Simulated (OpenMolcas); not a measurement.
# W³⁺ among point charges: CASSCF and CASPT2 levels and susceptibility

Aim: the splitting of the states of W³⁺ in the field of 5 point charges, its lowest levels with spin-orbit coupling and its magnetic susceptibility.

Program: OpenMolcas 26.06. Level of theory: state-averaged CASSCF and CASPT2, spin-orbit coupling by RASSI with atomic mean-field integrals. These are calculated values, not measurements, unless marked.

## (1) Starting point

```
Species                           : W³⁺ (tungsten, Z = 74, 71 electrons)
Basis                             : ANO-RCC-VTZP [8s7p5d3f2g1h], 104 functions
Scalar Hamiltonian                : DKH2, point nucleus
Inactive shells                   : 1s 2s 2p 3s 3p 3d 4s 4p 4d 4f 5s 5p
Active space                      : 3 electrons in 5 orbitals (5d)
Some configurations of this space : 5d³
Orbitals                          : optimised for each spin and parity, averaged over all roots
```

Outer shells as boxes (Hund's rule):

5d3
```
5d [↑ ][↑ ][↑ ][  ][  ]
```

The ion sits among 5 point charges of -1 e arranged as a square pyramid (C4v), 2.13 Å from the ion, with the axial distance 2.045 Å.

The work runs as a chain of OpenMolcas steps in one folder; each step below is one input file. Labels, J, g values, rates, χT and fits are worked out afterwards by a script from the matrices that RASSI stores.

## (2) Basis and integrals

Input file a.inp:

```
&GATEWAY
Coord
1

W 0.0 0.0 0.0
Basis=ANO-RCC-VTZP
Group=NoSym
NoMove
AngMom=0.0 0.0 0.0
AMFI
XField
5 Angstrom 0
2.130000 0.000000 0.000000 -1.000000
0.000000 2.130000 0.000000 -1.000000
-2.130000 0.000000 0.000000 -1.000000
0.000000 -2.130000 0.000000 -1.000000
0.000000 0.000000 2.044800 -1.000000
&SEWARD
```

Run with:

```console
OMP_NUM_THREADS=1 MOLCAS_MEM=1689 MOLCAS_PROJECT=a pymolcas a.inp > a.log
```

The log of the run:

```text
Basis set label: W.ANO-RCC...8S7P5D3F2G1H.

      Electronic valence basis set:
      ------------------
      Associated Effective Charge  74.000000 au
      Associated Actual Charge     74.000000 au
      Nuclear Model: Point charge

      Shell  nPrim  nBasis  Cartesian Spherical Contaminant
         s      24       8        X
         p      21       7        X
         d      15       5                 X
         f      11       3                 X
         g       4       2                 X
         h       2       1                 X
                  Relativistic Douglas-Kroll-Hess integrals:
                    - DKH order of Hamiltonian: 2
                    - DKH order of Properties : 0
                  Atomic mean-field integrals
```

## (3) CASSCF: quartets, 10 roots

Input file a.inp:

```
&RASSCF
FileOrb=start.orb
Symmetry=1
Spin=4
nActEl=3 0 0
Inactive=34
Ras2=5
CIRoot=10 10 1
SDav=10
CIMx=300
Iter=120 100
PrWF=0.3
OrbListing=Nothing
MaxOrb=0
>>> COPY $Project.JobIph JOB001
```

start.orb holds the contracted functions of the basis, ordered by shell, or the orbitals of the step before.

The log of the run, cut to the lines that bear on the results:

```text
[...]
      Number of active orbitals                  5
[...]
      Spin quantum number                      1.5
[...]
      Active orbitals                            5
[...]
      Number of CSFs                            10
      Number of root(s) required                10
[...]
      Convergence after 17 iterations
[...]
      Natural orbitals and occupation numbers for root  1
      sym 1:   1.000000   1.000000   0.000000   1.000000  -0.000000
      Natural orbitals and occupation numbers for root  2
      sym 1:   1.000000   0.069381   0.930619   0.930619   0.069381
      Natural orbitals and occupation numbers for root  3
      sym 1:   0.930619   0.930619   1.000000   0.069381   0.069381
::    RASSCF root number  1 Total energy: -16129.48671166
::    RASSCF root number  2 Total energy: -16129.48156825
::    RASSCF root number  3 Total energy: -16129.48156825
[...]
::    RASSCF root number  7 Total energy: -16129.45262109
::    RASSCF root number  8 Total energy: -16129.41620422
::    RASSCF root number  9 Total energy: -16129.39549514
::    RASSCF root number 10 Total energy: -16129.39549514
```

## (4) CASSCF: doublets, 40 roots

Input file a.inp:

```
&RASSCF
FileOrb=start.orb
Symmetry=1
Spin=2
nActEl=3 0 0
Inactive=34
Ras2=5
CIRoot=40 40 1
SDav=40
CIMx=300
Iter=120 100
PrWF=0.3
OrbListing=Nothing
MaxOrb=0
>>> COPY $Project.JobIph JOB002
```

Run with:

```console
OMP_NUM_THREADS=1 MOLCAS_MEM=1689 MOLCAS_PROJECT=a pymolcas a.inp > a.log
```

The log of the run, cut to the lines that bear on the results:

```text
[...]
      Number of active orbitals                  5
[...]
      Spin quantum number                      0.5
[...]
      Active orbitals                            5
[...]
      Number of CSFs                            40
      Number of root(s) required                40
[...]
      Convergence after  9 iterations
[...]
      Natural orbitals and occupation numbers for root  1
      sym 1:   0.344988   1.618602   0.040672   0.707040   0.288699
      Natural orbitals and occupation numbers for root  2
      sym 1:   0.344988   1.618602   0.040672   0.707040   0.288699
      Natural orbitals and occupation numbers for root  3
      sym 1:   0.771303   0.951571   0.050016   0.951571   0.275540
::    RASSCF root number  1 Total energy: -16129.43054419
::    RASSCF root number  2 Total energy: -16129.43054419
::    RASSCF root number  3 Total energy: -16129.42787781
[...]
::    RASSCF root number 27 Total energy: -16129.35111863
::    RASSCF root number 28 Total energy: -16129.35111863
::    RASSCF root number 29 Total energy: -16129.34358402
::    RASSCF root number 30 Total energy: -16129.33893471
```

## (5) RASSI: spin-orbit coupling between the states

Input file a.inp:

```
&RASSI
NrOfJobIphs=2 10 40
1 2 3 4 5 6 7 8 9 10
1 2 3 4 5 6 7 8 9 10 11 12 13 14 15 16 17 18 19 20 21 22 23 24 25 26 27
28 29 30 31 32 33 34 35 36 37 38 39 40
IphNames
JOB001
JOB002
EJob
SpinOrbit
DIPRint=1.0
SOCoupling=1000.0
Subsets=2
Property=9
'ANGMOM' 1 'ANGMOM' 2 'ANGMOM' 3 'MLTPL  1' 1 'MLTPL  1' 2 'MLTPL  1' 3
'AMFI' 1 'AMFI' 2 'AMFI' 3
SOProperty=3
'ANGMOM' 1 'ANGMOM' 2 'ANGMOM' 3
```

The log of the run:

```text
SPIN-FREE ENERGIES:
  (Shifted by EMIN (a.u.) =     -16129.4867116627)

 SF State       Relative EMIN(au)   Rel lowest level(eV)    D:o, cm**(-1)      L_eff

     1             0.0000000000        0.0000000000              0.0000         2.9
     2             0.0051434138        0.1399594203           1128.8489         2.9
     3             0.0051434138        0.1399594203           1128.8489         2.9
     4             0.0120892739        0.3289659012           2653.2889         2.3
     5             0.0299767966        0.8157101915           6579.1464         2.9
     6             0.0340905732        0.9276517556           7482.0160         2.9
     7             0.0340905732        0.9276517556           7482.0160         2.9
    11             0.0561674758        1.5283948782          12327.3360         2.9
    12             0.0561674758        1.5283948782          12327.3360         2.9
    13             0.0588338483        1.6009505698          12912.5372         4.1
    14             0.0598916748        1.6297354947          13144.7032         4.1
    15             0.0610685829        1.6617607978          13403.0047         4.1
    16             0.0610685829        1.6617607978          13403.0047         4.1
    17             0.0620323166        1.6879853266          13614.5198         3.8
    18             0.0691775590        1.8824172764          15182.7193         3.8
    19             0.0693038650        1.8858542398          15210.4402         3.9
    20             0.0695727337        1.8931705296          15269.4501         4.2
    21             0.0695727337        1.8931705296          15269.4501         4.2
     8             0.0705074428        1.9186052605          15474.5950         1.9
    22             0.0728266012        1.9817127756          15983.5915         4.1
    23             0.0739909894        2.0133973909          16239.1451         4.2
    24             0.0848178902        2.3080123697          18615.3752         3.1
    25             0.0871103180        2.3703925096          19118.5049         3.7
    26             0.0871103180        2.3703925096          19118.5049         3.7
    27             0.0908382370        2.4718343529          19936.6886         2.0
    10             0.0912165212        2.4821279900          20019.7124         1.2
     9             0.0912165212        2.4821279900          20019.7124         1.2
    28             0.0992563513        2.7009029131          21784.2511         3.7
    29             0.1017341657        2.7683276771          22328.0685         3.0
    30             0.1029606704        2.8017025702          22597.2552         4.5
    31             0.1029606704        2.8017025702          22597.2552         4.5
    32             0.1046236250        2.8469538692          22962.2315         4.0
    33             0.1087262553        2.9585921287          23862.6548         3.8
    34             0.1087262553        2.9585921287          23862.6548         3.8
    35             0.1142917945        3.1100381647          25084.1495         4.8
    36             0.1258720975        3.4251542636          27625.7322         3.7
    37             0.1355930321        3.6896743699          29759.2307         3.6
    38             0.1355930321        3.6896743699          29759.2307         3.6
    39             0.1431276435        3.8947015888          31412.8868         2.9
    40             0.1477769543        4.0212157816          32433.2926         3.0
Eigenvalues of complex Hamiltonian:
   -----------------------------------
  (Shifted by EMIN (a.u.) =     -16129.4867116627)

 SO State       Relative EMIN(au)   Rel lowest level(eV)    D:o, cm**(-1)     J-value

     1            -0.0237054212        0.0000000000              0.0000         0.9
     2            -0.0237054212        0.0000000000              0.0000         0.9
     3            -0.0175446532        0.1676430371           1352.1323         1.5
     4            -0.0175446532        0.1676430371           1352.1323         1.5
     5            -0.0088528809        0.4041582106           3259.7558         1.9
     6            -0.0088528809        0.4041582106           3259.7558         1.9
     7            -0.0034895940        0.5501006819           4436.8612         2.2
     8            -0.0034895940        0.5501006819           4436.8612         2.2
     9             0.0016509674        0.6899824831           5565.0840         1.8
    10             0.0016509674        0.6899824831           5565.0840         1.8
    11             0.0050009003        0.7811388005           6300.3093         3.1
    12             0.0050009003        0.7811388005           6300.3093         3.1
    13             0.0071579465        0.8398350170           6773.7262         2.7
    14             0.0071579465        0.8398350170           6773.7262         2.7
    15             0.0135660531        1.0142084808           8180.1431         2.7
    16             0.0135660531        1.0142084808           8180.1431         2.7
    17             0.0177055027        1.1268486434           9088.6472         2.4
    18             0.0177055027        1.1268486434           9088.6472         2.4
    19             0.0249072212        1.3228173869          10669.2418         2.7
    20             0.0249072212        1.3228173869          10669.2418         2.7
    21             0.0304869397        1.4746492617          11893.8484         3.3
    22             0.0304869397        1.4746492617          11893.8484         3.3
    23             0.0329194450        1.5408411048          12427.7216         3.0
    24             0.0329194450        1.5408411048          12427.7216         3.0
    25             0.0345584947        1.5854419193          12787.4515         3.6
    26             0.0345584947        1.5854419193          12787.4515         3.6
    27             0.0349666021        1.5965470877          12877.0207         2.6
    28             0.0349666021        1.5965470877          12877.0207         2.6
    29             0.0458771223        1.8934374661          15271.6031         2.0
    30             0.0458771223        1.8934374661          15271.6031         2.0
    31             0.0473016333        1.9322003844          15584.2471         3.1
    32             0.0473016333        1.9322003844          15584.2471         3.1
    33             0.0511844597        2.0378574752          16436.4290         3.3
    34             0.0511844597        2.0378574752          16436.4290         3.3
    35             0.0528736202        2.0838218730          16807.1569         2.0
    36             0.0528736202        2.0838218730          16807.1569         2.0
    37             0.0555023470        2.1553531738          17384.0957         2.6
    38             0.0555023470        2.1553531738          17384.0957         2.6
    39             0.0568442406        2.1918679583          17678.6073         3.4
    40             0.0568442406        2.1918679583          17678.6073         3.4
    41             0.0568560170        2.1921884116          17681.1920         3.4
Weights of the five most important spin-orbit-free states for each spin-orbit state.

 SO State  Total energy (au)           Spin-free states, spin, and weights
 -------------------------------------------------------------------------------------------------------
    1        -0.023705       1 1.5  0.3037    2 1.5  0.2676    3 1.5  0.2676    4 1.5  0.0237   29 0.5  0.0222
    2        -0.023705       1 1.5  0.3037    2 1.5  0.2676    3 1.5  0.2676    4 1.5  0.0237   29 0.5  0.0222
    3        -0.017545       1 1.5  0.4736    4 1.5  0.0999    3 1.5  0.0975    2 1.5  0.0975    5 1.5  0.0804
    4        -0.017545       1 1.5  0.4736    4 1.5  0.0999    3 1.5  0.0975    2 1.5  0.0975    5 1.5  0.0804
    5        -0.008853       2 1.5  0.3699    3 1.5  0.3699    1 1.5  0.1112    4 1.5  0.0633    6 1.5  0.0262
    6        -0.008853       3 1.5  0.3699    2 1.5  0.3699    1 1.5  0.1112    4 1.5  0.0633    6 1.5  0.0262
    7        -0.003490       4 1.5  0.3016    1 1.5  0.2420    3 1.5  0.1357    2 1.5  0.1357    7 1.5  0.0559
    8        -0.003490       4 1.5  0.3016    1 1.5  0.2420    3 1.5  0.1357    2 1.5  0.1357    7 1.5  0.0559
    9         0.001651       4 1.5  0.5482    6 1.5  0.0774    7 1.5  0.0774    5 1.5  0.0650    1 1.5  0.0491
   10         0.001651       4 1.5  0.5482    6 1.5  0.0774    7 1.5  0.0774    5 1.5  0.0650    1 1.5  0.0491
   11         0.005001       1 1.5  0.4242    3 1.5  0.1895    2 1.5  0.1895    4 1.5  0.0366    5 1.5  0.0358
   12         0.005001       1 1.5  0.4242    3 1.5  0.1895    2 1.5  0.1895    4 1.5  0.0366    5 1.5  0.0358
```

Time for these steps: 26 s (1 thread of Arm Neoverse V1, shared host).

Spin-free states:

| state | degeneracy | E (cm-1) | free-ion L (%) |
| --- | --- | --- | --- |
| quartet | 1 | 0 | F (100) |
| quartet | 2 | 1129 | F (96) |
| quartet | 1 | 2653 | F (60) |
| quartet | 1 | 6579 | F (100) |
| quartet | 2 | 7482 | F (97) |
| doublet | 2 | 12327 | D (30) |
| doublet | 1 | 12913 | G (60) |
| doublet | 1 | 13145 | H (49) |
| doublet | 2 | 13403 | G (59) |
| doublet | 1 | 13615 | G (76) |
| doublet | 1 | 15183 | G (74) |
| doublet | 1 | 15210 | G (86) |
| doublet | 2 | 15269 | G (48) |
| quartet | 1 | 15475 | P (60) |
| doublet | 1 | 15984 | H (66) |
| doublet | 1 | 16239 | H (56) |
| doublet | 1 | 18615 | D (56) |
| doublet | 2 | 19119 | H (38) |
| doublet | 1 | 19937 | P (75) |
| quartet | 2 | 20020 | P (93) |
| doublet | 1 | 21784 | D (45) |
| doublet | 1 | 22328 | D (67) |
| doublet | 2 | 22597 | H (73) |
| doublet | 1 | 22962 | H (48) |

With spin-orbit coupling:

```tsv
E (cm-1)	Degeneracy	2S+1	g
0.0	2	4	0.06 1.41 1.41
1352	2	4	0.70 0.70 1.74
3260	2	4	0.69 3.01 3.01
4437	2	4	1.65 3.17 3.17
5565	2	4	0.82 0.82 2.25
6300	2	4	1.03 4.77 4.77
6774	2	4	1.59 3.64 3.64
8180	2	4	0.63 2.77 2.77
9089	2	4	1.90 2.52 2.52
10669	2	4	1.51 1.51 4.69
11894	2	4	0.44 3.00 3.00
12428	2	4	0.94 3.47 3.47
12787	2	4	3.58 4.06 4.06
12877	2	4	3.74 3.74 4.87
15272	2	2	0.25 0.25 3.00
15584	2	2	0.81 2.70 2.70
16436	2	2	1.57 2.63 2.63
16807	2	2	1.40 1.90 1.90
17384	2	2	0.34 0.34 2.44
17679	2	2	1.84 4.01 4.01
17681	2	2	0.04 0.89 0.89
18920	2	2	1.03 2.43 2.43
19376	2	2	0.72 0.72 1.30
19797	2	2	0.39 0.39 1.21
```

The table of states holds 24 of 37 computed; the rest, higher up, is left out. Principal g values are given for doublets only; a zero marks a field direction without first-order Zeeman splitting.

Powder χT (cm³ K/mol): 0.12 at 2 K, 0.12 at 5 K, 0.12 at 10 K, 0.13 at 20 K, 0.13 at 50 K, 0.14 at 100 K, 0.14 at 150 K, 0.15 at 200 K, 0.15 at 250 K, 0.16 at 300 K.

Orbitals of the lowest block (energies include the constant potential of the surroundings):

```csv
shell,space,energy (hartree),mean occupation,⟨r²⟩ (bohr²)
1s,inactive,-2563.4588,2.000,0.000431
2s,inactive,-447.8028,2.000,0.00704
2p,inactive,-393.1423,6.000,0.00582
3s,inactive,-105.3039,2.000,0.0460
3p,inactive,-88.7148,6.000,0.0466
3d,inactive,-68.8413,10.000,0.0390
4s,inactive,-22.7856,2.000,0.229
4p,inactive,-17.2147,6.000,0.259
4d,inactive,-9.8643,10.000,0.304
4f,inactive,-1.6826,14.000,0.443
5s,inactive,-3.2701,2.000,1.31
5p,inactive,-1.7601,6.000,1.74
5d,RAS2,,3.000,3.81
```

(Continued in part 2 of 2.)
